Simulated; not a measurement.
**NiB2W2: one candidate structure**

Aim: relax NiB2W2 from this start, structure listed in a database for this formula (Immm, No. 71), and see where it ends.

Method: DFT PBE, scalar-relativistic, plane waves, PAW.

## 1. The system as given

It takes space group Immm (No. 71, orthorhombic). The conventional cell has a = 3.192 Å, b = 4.547 Å, c = 7.066 Å, α = 90.00°, β = 90.00°, γ = 90.00°. Around Ni (site symmetry mmm) lie 4 B at 2.09 Å. Around B (site symmetry m2m) lie 1 B at 1.85 Å and 2 Ni at 2.09 Å and 6 W at 2.33 to 2.51 Å. W (site symmetry mm2) has 6 B at 2.33 to 2.51 Å and 4 Ni at 2.65 to 2.68 Å in its first shell of neighbours.

Structure file:

```cif
data_structure
_symmetry_space_group_name_H-M 'Immm'
_symmetry_Int_Tables_number 71
_cell_length_a 3.1922
_cell_length_b 4.5474
_cell_length_c 7.0663
_cell_angle_alpha 90.000
_cell_angle_beta 90.000
_cell_angle_gamma 90.000
_cell_volume 102.57
loop_
_atom_site_label
_atom_site_type_symbol
_atom_site_symmetry_multiplicity
_atom_site_Wyckoff_symbol
_atom_site_fract_x
_atom_site_fract_y
_atom_site_fract_z
_atom_site_occupancy
Ni1 Ni 2 a 0.00000 0.00000 0.00000 1
B1 B 4 h 0.50000 0.70381 0.00000 1
W1 W 4 j 0.00000 0.50000 0.20059 1
```

## 2. A first look at the start

Contents of input.yaml:

```yaml
crystal:
  lattice:
    - [-1.59608628, 2.27368303, 3.53314149]
    - [1.59608628, -2.27368303, 3.53314149]
    - [1.59608628, 2.27368303, -3.53314149]
  atoms:
    - { symbol: Ni, position: [0.0, 0.0, 0.0], spin: 2.0 }
    - { symbol: B, position: [0.70380702, 0.5, 0.20380702] }
    - { symbol: B, position: [0.29619298, 0.5, 0.79619298] }
    - { symbol: W, position: [0.70059029, 0.20059029, 0.5] }
    - { symbol: W, position: [0.29940971, 0.79940971, 0.5] }
basis:
  ecutwfc: 420
kpoints:
  mp_grid: { grid: [8, 8, 8] }
hamiltonian:
  xc: pbe
scf:
  occupations: { method: gaussian, width: 0.1 }
  lower_state_search: "off"
output:
  forces: true
  stress: true
  eigenvalues: true
  populations: true
magnetization:
  spin_polarized: true
```

On the command line:

```console
$ dft run input.yaml --threads 1 --pin off --max-ram 2560MiB --backend cpu --events-out ev --progress --plain --runs-dir out
```

The program printed, shortened:

```text
[...]
SCF converged after 15 iterations
Magnetization: 0.0000 μB (26.0000 up, 26.0000 down)
Absolute magnetization: 0.0000 μB (∫|ρ↑−ρ↓|, with the PAW one-centre terms)
Spin contamination: 0.0000 ħ² per cell (⟨S²⟩ above its minimum at these occupations)
Per-site moments (μB) at R_I (Å): [(1.9254086495367393e-7, 0.8614858201199204), (-1.1418000545055359e-7, 0.7645977285686364), (-1.1418000541090843e-7, 0.7645977285686364), (4.220468152567152e-7, 0.959940192439404), (4.2204681537699984e-7, 0.959940192439404)]
Free energy (F): -26923.401498 eV
[...]
E sigma→0 (E₀):  -26923.397704 eV
Entropy (-TS):   -0.007587 eV (-1.517 meV/atom)
Fermi energy:    21.310778 eV
[...]
--- Forces (eV/Å), atoms counted from 1 ---
  atom   1  Ni     0.00000000     0.00000000    -0.00000000
  atom   2  B      0.00000000    -0.06694092     0.00000000
  atom   3  B      0.00000000     0.06694092     0.00000000
  atom   4  W      0.00000000     0.00000000     0.00630831
  atom   5  W      0.00000000     0.00000000    -0.00630831
[...]
--- Stress (GPa, compression-positive) ---
        4.979845       0.000000       0.000000
        0.000000       5.282254       0.000000
        0.000000       0.000000       5.051987
  P = ⅓ Tr σ = 5.1047 GPa (51.047 kbar)
--- Band table (eV; the first three rows and the last of 190) ---
[...]
--- Löwdin populations: 5 sites ---
  site symbol       q [e]    m [muB]
     0     Ni     17.3142     0.0000
     1      B      3.7401    -0.0000
     2      B      3.7401    -0.0000
     3      W     13.4508     0.0000
     4      W     13.4508     0.0000
  spilling = 0.005843 (of n_electrons = 52.000000)
```

It took 42 s on 1 thread of Arm Neoverse V1, shared host; peak memory 0.51 GiB.

Site by site:

```tsv
atom	Löwdin electrons
Ni1	17.31
B2	3.74
B3	3.74
W4	13.45
W5	13.45
```

The Löwdin counts miss 0.30 of the 52 electrons, which the atomic orbitals do not span, so they are no charges.

From the probe: pressure 5.1 GPa, largest force 0.07 eV/Å, gap on this mesh none (metal). With stress or forces this large, a rough relaxation on a coarse mesh goes ahead of the careful one.

## 3. A loose first relaxation

Changes to input.yaml since step 2:

```diff
@@ -6,3 +6,3 @@
   atoms:
-    - { symbol: Ni, position: [0.0, 0.0, 0.0], spin: 2.0 }
+    - { symbol: Ni, position: [0.0, 0.0, 0.0] }
     - { symbol: B, position: [0.70380702, 0.5, 0.20380702] }
@@ -14,3 +14,3 @@
 kpoints:
-  mp_grid: { grid: [8, 8, 8] }
+  mp_grid: { grid: [6, 6, 6] }
 hamiltonian:
@@ -24,4 +24,6 @@
   eigenvalues: true
-  populations: true
-magnetization:
-  spin_polarized: true
+relax:
+  adjacent_minimum: "off"
+  f_tol: 0.04
+  max_steps: 70
+  cell: { stress_tol: 0.4 }
```

On the command line:

```console
$ dft run input.yaml --threads 1 --pin off --max-ram 2560MiB --backend cpu --events-out ev --progress --plain --runs-dir out
```

The program printed:

```text
Warning: RAYON_NUM_THREADS=1 ignored (pool sized by the plan → 1); use --threads N
Engine: dft, aarch64-unknown-linux-gnu
Pseudopotentials: kind: paw
Pseudopotential: Ni, paw, valence charge 18, recommended cutoff 420 eV (normal), Ni.paw
Pseudopotential: B, paw, valence charge 3, recommended cutoff 420 eV (normal), B.paw
Pseudopotential: W, paw, valence charge 14, recommended cutoff 420 eV (normal), W.paw
Functional definition: PBE
  parameter kappa = 0.804
  parameter beta = 0.06672455060314922
  exchange = pbe_x(kappa = kappa, mu = beta*pi^2/3)
  correlation = pbe_c(beta = beta)
Crystal: 5 atoms, lattice volume = 51.287 Å³
Basis set: ecut = 420 eV, 997 PW (Γ), exchange–correlation on 64×64×64 points (8 copies of the dense FFT grid, shifted against one another)
Bands: 32, of which v1, the nominal top of the filled ones, is band 26 counted from 1 (25 counted from 0)
Symmetry: 8 space group operations
Space group: Immm (ITA 71), of the structure as read, at distance tolerance 3.7e-5 Å
k-points: 46 of 216
Non-local potential: Ni, projectors of the file, l = 0: 3, l = 1: 2, l = 2: 3, l = 3: 1
Non-local potential: B, projectors of the file, l = 0: 2, l = 1: 2, l = 2: 1
Non-local potential: W, projectors of the file, l = 0: 3, l = 1: 2, l = 2: 2, l = 3: 1
PAW form: soft (Blöchl's): semilocal exchange-correlation on the pseudo side does not see the compensation charge
PAW one-centre angular grid: Ni, 590 points (default); XC on 64 Gauss nodes
PAW one-centre angular grid: B, 110 points (default); XC on 64 Gauss nodes
PAW one-centre angular grid: W, 590 points (default); XC on 64 Gauss nodes
Initial density: superposition of atomic densities (neutral atoms: chi_scale 0, normalization atom), corrected by the library's trained network
Initial wavefunctions: pseudopotential atomic-orbital guess
Functional: x = pbe(κ = 0.804, μ = 0.2195149727645171), c = pbe(β = 0.06672455060314922)
SCF iter   1: F=—  HF=-26923.388895 eV  |F-HF|=—  |Δ(HF+E_count)|=         —  Δρ=3.62e-3  dr2=2.66e-3  ethr=1.77e-3  ⟨swp⟩=5.2  Hψ=5660  notcnv=0
preconditioner: auto → none  [insulator: Δε(μ)=0.109 eV  Ē_g=7.084 eV  σ=0.100 eV  W_gap=0.54  n_scr=14 (ndim 8)  ℏωp=27.4 eV  f_vac=0.000  D(μ)=1.49/eV (n_scr^D=10)  ε∞_Penn≈16.0]
SCF iter   2: F=—  HF=-26923.389156 eV  |F-HF|=—  |Δ(HF+E_count)|=   2.61e-4  Δρ=1.59e-3  dr2=2.99e-4  ethr=5.11e-6  ⟨swp⟩=2.0  Hψ=2957  notcnv=0
SCF iter   3: F=—  HF=-26923.389319 eV  |F-HF|=—  |Δ(HF+E_count)|=   1.63e-4  Δρ=3.48e-4  dr2=2.53e-5  ethr=5.75e-7  ⟨swp⟩=2.2  Hψ=2048  notcnv=0
SCF iter   4: F=—  HF=-26923.389324 eV  |F-HF|=—  |Δ(HF+E_count)|=   5.44e-6  Δρ=1.01e-4  dr2=3.46e-6  ethr=4.86e-8  ⟨swp⟩=2.0  Hψ=2232  notcnv=0
SCF iter   5: F=—  HF=-26923.389324 eV  |F-HF|=—  |Δ(HF+E_count)|=   4.06e-7  Δρ=2.22e-5  dr2=1.11e-7  ethr=6.65e-9  ⟨swp⟩=2.0  Hψ=2086  notcnv=0
SCF iter   6: F=-26923.389324 eV  HF=-26923.389324 eV  |F-HF|=8.37e-10  |Δ(HF+E_count)|=   2.62e-8  Δρ=5.56e-6  dr2=6.25e-9  ethr=1.92e-10  ⟨swp⟩=7.3  Hψ=5942  notcnv=0
SCF 1 converged in 6 iterations: F = -26923.389324 eV  dr2 = 6.25e-9
relax step   1: F+E_penalty+E_count = -26923.38932362 eV  Δ(F+E_penalty+E_count) = +0.000e0 eV  max|allowed force component| = 7.450e-2 eV/Å  Δτ_max = 0.0000 Å  P = +5.179 GPa  Ω = 51.287 Å³  (6 SCF iters, dr2 threshold 1.00e-7 eV, accepted)
Crystal: 5 atoms, lattice volume = 52.340 Å³
Basis set: ecut = 420 eV, 1041 PW (Γ), exchange–correlation on 64×64×64 points (8 copies of the dense FFT grid, shifted against one another)
Initial density: handed on by an earlier stage of this run
Initial wavefunctions: those handed on with the density
iter 1 solved again at ethr=1.45e-5 eV; its pass at ethr=3.10e-3 eV (dr2=7.55e-3 eV) is discarded
SCF iter   1: F=—  HF=-26923.401884 eV  |F-HF|=—  |Δ(HF+E_count)|=         —  Δρ=2.87e-3  dr2=7.75e-3  ethr=1.45e-5  ⟨swp⟩=1.0  Hψ=6887  notcnv=0
preconditioner: auto → Kerker (q_TF=auto, 2.725 Å⁻¹)  [metal: Δε(μ)=0.039 eV  Ē_g=6.918 eV  σ=0.100 eV  W_gap=0.22  n_scr=14 (ndim 8)  ℏωp=27.2 eV  f_vac=0.000  D(μ)=1.55/eV (n_scr^D=10)]
SCF iter   2: F=—  HF=-26923.400575 eV  |F-HF|=—  |Δ(HF+E_count)|=   1.31e-3  Δρ=1.65e-3  dr2=2.69e-3  ethr=1.45e-5  ⟨swp⟩=1.2  Hψ=1483  notcnv=0
SCF iter   3: F=—  HF=-26923.399930 eV  |F-HF|=—  |Δ(HF+E_count)|=   6.45e-4  Δρ=2.11e-4  dr2=3.02e-5  ethr=5.17e-6  ⟨swp⟩=2.0  Hψ=2094  notcnv=0
SCF iter   4: F=—  HF=-26923.399920 eV  |F-HF|=—  |Δ(HF+E_count)|=   9.51e-6  Δρ=1.74e-4  dr2=1.56e-5  ethr=5.80e-8  ⟨swp⟩=2.0  Hψ=2594  notcnv=0
iter 5 did not close the SCF: its close was put off for the readings that it lacked (scf_convergence_deferred on its scf_iter line)
SCF iter   5: F=-26923.399919 eV  HF=-26923.399919 eV  |F-HF|=1.11e-7  |Δ(HF+E_count)|=   1.71e-6  Δρ=2.38e-5  dr2=2.71e-7  ethr=2.99e-8  ⟨swp⟩=1.7  Hψ=1532  notcnv=0
SCF iter   6: F=-26923.399919 eV  HF=-26923.399919 eV  |F-HF|=1.98e-8  |Δ(HF+E_count)|=   4.00e-8  Δρ=7.72e-6  dr2=3.09e-8  ethr=5.21e-10  ⟨swp⟩=3.2  Hψ=5916  notcnv=0
SCF 2 converged in 6 iterations: F = -26923.399919 eV  dr2 = 3.09e-8
relax step   2: F+E_penalty+E_count = -26923.39991864 eV  Δ(F+E_penalty+E_count) = -1.060e-2 eV  max|allowed force component| = 8.922e-2 eV/Å  Δτ_max = 0.0079 Å  P = -1.489 GPa  Ω = 52.340 Å³  energy of the carried Pulay correction = -9.604e-4 eV  (6 SCF iters, dr2 threshold 5.00e-7 eV, accepted)
Crystal: 5 atoms, lattice volume = 52.101 Å³
Basis set: ecut = 420 eV, 1029 PW (Γ), exchange–correlation on 64×64×64 points (8 copies of the dense FFT grid, shifted against one another)
iter 1 solved again at ethr=1.09e-6 eV; its pass at ethr=3.10e-3 eV (dr2=5.69e-4 eV) is discarded
SCF iter   1: F=—  HF=-26923.402252 eV  |F-HF|=—  |Δ(HF+E_count)|=         —  Δρ=8.24e-4  dr2=6.19e-4  ethr=1.09e-6  ⟨swp⟩=2.0  Hψ=6854  notcnv=0
preconditioner: auto → Kerker (q_TF=auto, 2.727 Å⁻¹)  [metal: Δε(μ)=0.079 eV  Ē_g=6.966 eV  σ=0.100 eV  W_gap=0.42  n_scr=14 (ndim 8)  ℏωp=27.2 eV  f_vac=0.000  D(μ)=1.51/eV (n_scr^D=10)]
SCF iter   2: F=—  HF=-26923.402151 eV  |F-HF|=—  |Δ(HF+E_count)|=   1.00e-4  Δρ=4.67e-4  dr2=2.02e-4  ethr=1.09e-6  ⟨swp⟩=1.2  Hψ=1487  notcnv=0
SCF iter   3: F=—  HF=-26923.402093 eV  |F-HF|=—  |Δ(HF+E_count)|=   5.88e-5  Δρ=6.51e-5  dr2=4.44e-6  ethr=3.88e-7  ⟨swp⟩=2.0  Hψ=2089  notcnv=0
iter 4 did not close the SCF: its close was put off for the readings that it lacked (scf_convergence_deferred on its scf_iter line)
SCF iter   4: F=-26923.402091 eV  HF=-26923.402092 eV  |F-HF|=1.27e-7  |Δ(HF+E_count)|=   1.16e-6  Δρ=1.87e-5  dr2=1.85e-7  ethr=8.53e-9  ⟨swp⟩=2.0  Hψ=2112  notcnv=0
iter 5 did not close the SCF: its close was put off for the readings that it lacked (scf_convergence_deferred on its scf_iter line)
SCF iter   5: F=-26923.402091 eV  HF=-26923.402091 eV  |F-HF|=3.53e-9  |Δ(HF+E_count)|=   3.82e-8  Δρ=3.76e-6  dr2=6.18e-9  ethr=3.56e-10  ⟨swp⟩=2.0  Hψ=2252  notcnv=0
SCF iter   6: F=-26923.402091 eV  HF=-26923.402091 eV  |F-HF|=3.82e-10  |Δ(HF+E_count)|=   2.00e-9  Δρ=8.63e-7  dr2=3.15e-10  ethr=1.19e-11  ⟨swp⟩=1.3  Hψ=4202  notcnv=0
SCF 3 converged in 6 iterations: F = -26923.402091 eV  dr2 = 3.15e-10
relax step   3: F+E_penalty+E_count = -26923.40209147 eV  Δ(F+E_penalty+E_count) = -2.173e-3 eV  max|allowed force component| = 5.500e-2 eV/Å  Δτ_max = 0.0019 Å  P = -0.013 GPa  Ω = 52.101 Å³  energy of the carried Pulay correction = -7.440e-4 eV  (6 SCF iters, dr2 threshold 5.00e-7 eV, accepted)
Crystal: 5 atoms, lattice volume = 52.103 Å³
iter 1 solved again at ethr=1.57e-7 eV; its pass at ethr=3.10e-3 eV (dr2=8.18e-5 eV) is discarded
SCF iter   1: F=—  HF=-26923.402314 eV  |F-HF|=—  |Δ(HF+E_count)|=         —  Δρ=3.17e-4  dr2=8.23e-5  ethr=1.57e-7  ⟨swp⟩=1.2  Hψ=5391  notcnv=0
preconditioner: auto → Kerker (q_TF=auto, 2.727 Å⁻¹)  [metal: Δε(μ)=0.069 eV  Ē_g=6.961 eV  σ=0.100 eV  W_gap=0.38  n_scr=14 (ndim 8)  ℏωp=27.2 eV  f_vac=0.000  D(μ)=1.53/eV (n_scr^D=10)]
SCF iter   2: F=—  HF=-26923.402291 eV  |F-HF|=—  |Δ(HF+E_count)|=   2.27e-5  Δρ=1.98e-4  dr2=3.57e-5  ethr=1.57e-7  ⟨swp⟩=1.0  Hψ=1474  notcnv=0
SCF iter   3: F=—  HF=-26923.402279 eV  |F-HF|=—  |Δ(HF+E_count)|=   1.21e-5  Δρ=1.97e-5  dr2=2.56e-7  ethr=6.86e-8  ⟨swp⟩=2.0  Hψ=2084  notcnv=0
iter 4 did not close the SCF: its close was put off for the readings that it lacked (scf_convergence_deferred on its scf_iter line)
SCF iter   4: F=-26923.402279 eV  HF=-26923.402279 eV  |F-HF|=7.01e-8  |Δ(HF+E_count)|=   3.87e-8  Δρ=1.14e-5  dr2=6.69e-8  ethr=4.91e-10  ⟨swp⟩=2.0  Hψ=2070  notcnv=0
iter 5 did not close the SCF: its close was put off for the readings that it lacked (scf_convergence_deferred on its scf_iter line)
SCF iter   5: F=-26923.402279 eV  HF=-26923.402279 eV  |F-HF|=3.57e-9  |Δ(HF+E_count)|=   6.26e-9  Δρ=3.99e-6  dr2=4.86e-9  ethr=1.29e-10  ⟨swp⟩=2.0  Hψ=1698  notcnv=0
SCF iter   6: F=-26923.402279 eV  HF=-26923.402279 eV  |F-HF|=8.73e-11  |Δ(HF+E_count)|=  8.40e-10  Δρ=6.75e-7  dr2=1.61e-10  ethr=9.34e-12  ⟨swp⟩=1.8  Hψ=4453  notcnv=0
SCF 4 converged in 6 iterations: F = -26923.402279 eV  dr2 = 1.61e-10
relax step   4: F+E_penalty+E_count = -26923.40227911 eV  Δ(F+E_penalty+E_count) = -1.876e-4 eV  max|allowed force component| = 1.886e-2 eV/Å  Δτ_max = 0.0024 Å  P = -0.009 GPa  Ω = 52.103 Å³  energy of the carried Pulay correction = -7.459e-4 eV  (6 SCF iters, dr2 threshold 1.89e-7 eV, accepted)
Initial wavefunctions: pseudopotential atomic-orbital guess (no wavefunctions were taken with the density)
iter 1 solved again at ethr=1.55e-7 eV; its pass at ethr=3.10e-3 eV (dr2=8.04e-5 eV) is discarded
SCF iter   1: F=—  HF=-26923.402969 eV  |F-HF|=—  |Δ(HF+E_count)|=         —  Δρ=3.22e-4  dr2=1.23e-6  ethr=1.55e-7  ⟨swp⟩=3.5  Hψ=9536  notcnv=0
preconditioner: auto → Kerker (q_TF=auto, 2.727 Å⁻¹)  [metal: Δε(μ)=0.071 eV  Ē_g=6.961 eV  σ=0.100 eV  W_gap=0.38  n_scr=14 (ndim 8)  ℏωp=27.2 eV  f_vac=0.000  D(μ)=1.53/eV (n_scr^D=10)]
SCF iter   2: F=—  HF=-26923.403018 eV  |F-HF|=—  |Δ(HF+E_count)|=   4.91e-5  Δρ=1.64e-4  dr2=3.45e-7  ethr=2.36e-9  ⟨swp⟩=2.0  Hψ=1898  notcnv=0
SCF iter   3: F=—  HF=-26923.403037 eV  |F-HF|=—  |Δ(HF+E_count)|=   1.92e-5  Δρ=6.60e-6  dr2=8.35e-9  ethr=6.64e-10  ⟨swp⟩=1.0  Hψ=1472  notcnv=0
iter 4 did not close the SCF: its close was put off for the readings that it lacked (scf_convergence_deferred on its scf_iter line)
SCF iter   4: F=-26923.403037 eV  HF=-26923.403037 eV  |F-HF|=1.02e-10  |Δ(HF+E_count)|=   7.96e-9  Δρ=8.35e-7  dr2=9.63e-11  ethr=1.61e-11  ⟨swp⟩=2.1  Hψ=2174  notcnv=0
iter 5 did not close the SCF: its close was put off for the readings that it lacked (scf_convergence_deferred on its scf_iter line)
SCF iter   5: F=-26923.403037 eV  HF=-26923.403037 eV  |F-HF|=7.28e-11  |Δ(HF+E_count)|=  1.09e-10  Δρ=4.97e-7  dr2=8.66e-11  ethr=1.00e-12  ⟨swp⟩=2.1  Hψ=2008  notcnv=0
SCF iter   6: F=-26923.403037 eV  HF=-26923.403037 eV  |F-HF|=7.28e-12  |Δ(HF+E_count)|=  2.18e-11  Δρ=3.87e-8  dr2=7.16e-13  ethr=1.00e-12  ⟨swp⟩=2.1  Hψ=4190  notcnv=0
SCF 5 converged in 6 iterations: F = -26923.403037 eV  dr2 = 7.16e-13
relax step   5: F+E_penalty+E_count = -26923.40303733 eV  Δ(F+E_penalty+E_count) = -7.582e-4 eV  max|allowed force component| = 1.910e-2 eV/Å  Δτ_max = 0.0000 Å  P = -0.002 GPa  Ω = 52.103 Å³  stress off target by 5.11e-2 GPa  SCF on the basis re-selected at this cell (its energy is not comparable with the rows above)  (6 SCF iters)
basis re-selected at this cell: Δ(F+E_penalty+E_count) = -7.582e-4 eV, ΔP = +0.007 GPa vs the last step (what re-selecting the basis moved, of the pressure what is left beyond the Pulay correction that the steps carried, after the strain that the cell walked since its last selection, with what the two solves' SCF thresholds leave and, on support functions, any second-order correction that the steps lacked; it is no measure of the basis error at this ecutwfc). This SCF's stress stands 5.11e-2 GPa from its target on what of the cell is left free (relax.cell.stress_tol is 4.00e-1 GPa) and its largest allowed force component is 1.91e-2 eV/Å (relax.f_tol is 4.00e-2 eV/Å): within both
SCF converged after 6 iterations
Free energy (F): -26923.403037 eV
Harris-Foulkes:  -26923.403037 eV  (|F-HF|=7.28e-12)
Internal energy: -26923.395396 eV  (E = F + TS)
E sigma→0 (E₀):  -26923.399216 eV
Entropy (-TS):   -0.007642 eV (-1.528 meV/atom)
Fermi energy:    20.937914 eV
--- Per-component energies (eV) ---
  E_band       = -389.315597
  E_kinetic    = 1284.992300
  E_local      = -5302.969737  (includes V_loc(G=0)·N_el)
  E_nonlocal   = 653.717783
  E_hartree    = 2209.757303
  E_xc         = -686.878858
  E_vxc        = -668.547613  (∫ρ·V_xc dr)
  E_paw        = -18909.144955  (= ΣΔE_a)
  E_vpaw       = -776.023271  (= ΣTr[D̂ρ^β])
  E_aug_tail   = 0.000351  (compensation charges beyond the density's cutoff)
  E_ewald      = -6172.869584
  E_smearing   = -0.007642  (= −TS)
  E_closure    = 0.000000  (closes the sum)
  Σ components = -26923.403037   (vs F -26923.403037, Δ=0.00e0)
--- Forces (eV/Å), atoms counted from 1 ---
  atom   1  Ni     0.00000000     0.00000000    -0.00000000
  atom   2  B      0.00000000    -0.01910473     0.00000000
  atom   3  B      0.00000000     0.01910473     0.00000000
  atom   4  W      0.00000000     0.00000000     0.00582847
  atom   5  W      0.00000000     0.00000000    -0.00582847
  max |Σ_I F_I| component: 8.67e-19 eV/Å
--- Stress (GPa, compression-positive) ---
        0.020141       0.000000       0.000000
        0.000000       0.024229       0.000000
        0.000000       0.000000      -0.051053
  P = ⅓ Tr σ = -0.0022 GPa (-0.022 kbar)
--- Band table (eV; the first three rows and the last of 46) ---
  k-point 0: bands = ["-82.9893", "-53.4556", "-53.3734", "-43.5163", "-43.3952", "-43.2646", "-17.9590", "-17.9071", "-17.7067", "-17.6106", "-17.4866", "-17.3394", "7.9269", "13.3876", "14.6507", "15.1188", "16.0888", "16.1127", "16.2496", "17.3678", "17.7695", "18.0900", "18.1025", "19.3195", "19.7003", "20.4664", "22.7393", "23.2496", "23.8667", "24.4201", "25.4185", "26.0939"]
  k-point 1: bands = ["-82.9892", "-53.4460", "-53.3794", "-43.5161", "-43.3968", "-43.2644", "-17.9174", "-17.9035", "-17.7243", "-17.5949", "-17.5712", "-17.3900", "8.5557", "12.7068", "14.8348", "15.6150", "15.7801", "16.3291", "16.8061", "16.9081", "17.6147", "18.1838", "18.3151", "19.3911", "19.7500", "19.8356", "22.5687", "22.7592", "23.6351", "25.0840", "25.2665", "26.4726"]
  k-point 2: bands = ["-82.9891", "-53.4267", "-53.3912", "-43.5157", "-43.4001", "-43.2642", "-17.9529", "-17.9351", "-17.8421", "-17.6230", "-17.4802", "-17.4371", "10.0013", "11.9665", "15.0776", "15.5245", "15.7595", "16.4183", "16.5275", "17.1577", "17.6958", "17.9491", "18.5863", "19.2001", "19.3206", "20.3453", "22.1955", "22.2246", "22.7974", "24.8805", "25.0318", "25.7235"]
  k-point 45: bands = ["-82.9893", "-53.4360", "-53.3934", "-43.5164", "-43.3952", "-43.2639", "-17.9971", "-17.9731", "-17.7484", "-17.5589", "-17.4458", "-17.3017", "10.0606", "12.3626", "12.8409", "15.4324", "15.9120", "16.2558", "17.1307", "17.7793", "17.8701", "18.2339", "18.8392", "19.5461", "19.8050", "20.1917", "20.9762", "21.5126", "22.4003", "22.4036", "22.8864", "24.0486"]
--- Relaxed structure (4 steps of the walk, 4 accepted, 1 SCFs on fresh bases) ---
  F+E_penalty+E_count = -26923.40303733 eV   max|allowed force component| = 1.910e-2 eV/Å   (the final SCF, on the basis selected at the relaxed cell)
  cell:  # Å, volume = 52.1028 Å³
    - [-1.6036904718045564, 2.286694136067318, 3.551994363134174]
    - [1.6036904718045564, -2.286694136067318, 3.551994363134174]
    - [1.6036904718045564, 2.286694136067318, -3.551994363134174]
  atoms:
    - { symbol: Ni, position: [6.137326657051057e-21, 6.137326657051057e-21, 0.0] }
    - { symbol: B, position: [0.7028001037791569, 0.49999999999999994, 0.20280010377915694] }
    - { symbol: B, position: [0.297199896220843, 0.5000000000000001, 0.7971998962208431] }
    - { symbol: W, position: [0.6998307792152888, 0.1998307792152888, 0.5] }
    - { symbol: W, position: [0.3001692207847113, 0.8001692207847115, 0.5000000000000001] }
```

Wall time 27 s (1 thread of Arm Neoverse V1, shared host); peak memory 0.39 GiB.

Step by step:

```csv
step,E - E(step 1) (eV/cell),largest force component (eV/Å),pressure (GPa),volume (Å³)
1,0.0000,0.0745,5.18,51.29
2,-0.0106,0.0892,-1.49,52.34
3,-0.0128,0.0550,-0.01,52.10
4,-0.0130,0.0189,-0.01,52.10
5,-0.0137,0.0191,0.00,52.10
```

Step 1 is the start. Step 5 repeats the geometry before it on a plane-wave basis chosen anew for that cell, so its energy need not be comparable with the rows above.

Lengths and angles in the start's conventional setting:

|  | before | after | change |
| --- | --- | --- | --- |
| a (Å) | 3.192 | 3.207 | +0.5 % |
| b (Å) | 4.547 | 4.573 | +0.6 % |
| c (Å) | 7.066 | 7.104 | +0.5 % |
| volume (Å³/atom) | 10.26 | 10.42 | +1.6 % |
| shortest distance (Å) | 1.854 | 1.855 | +0.1 % |
| space group (0.01 Å) | Immm | Immm | same |

The run keeps the 8 symmetry operations of the start, so it could not have lowered the symmetry.

(Part 1 of 2 ends here.)
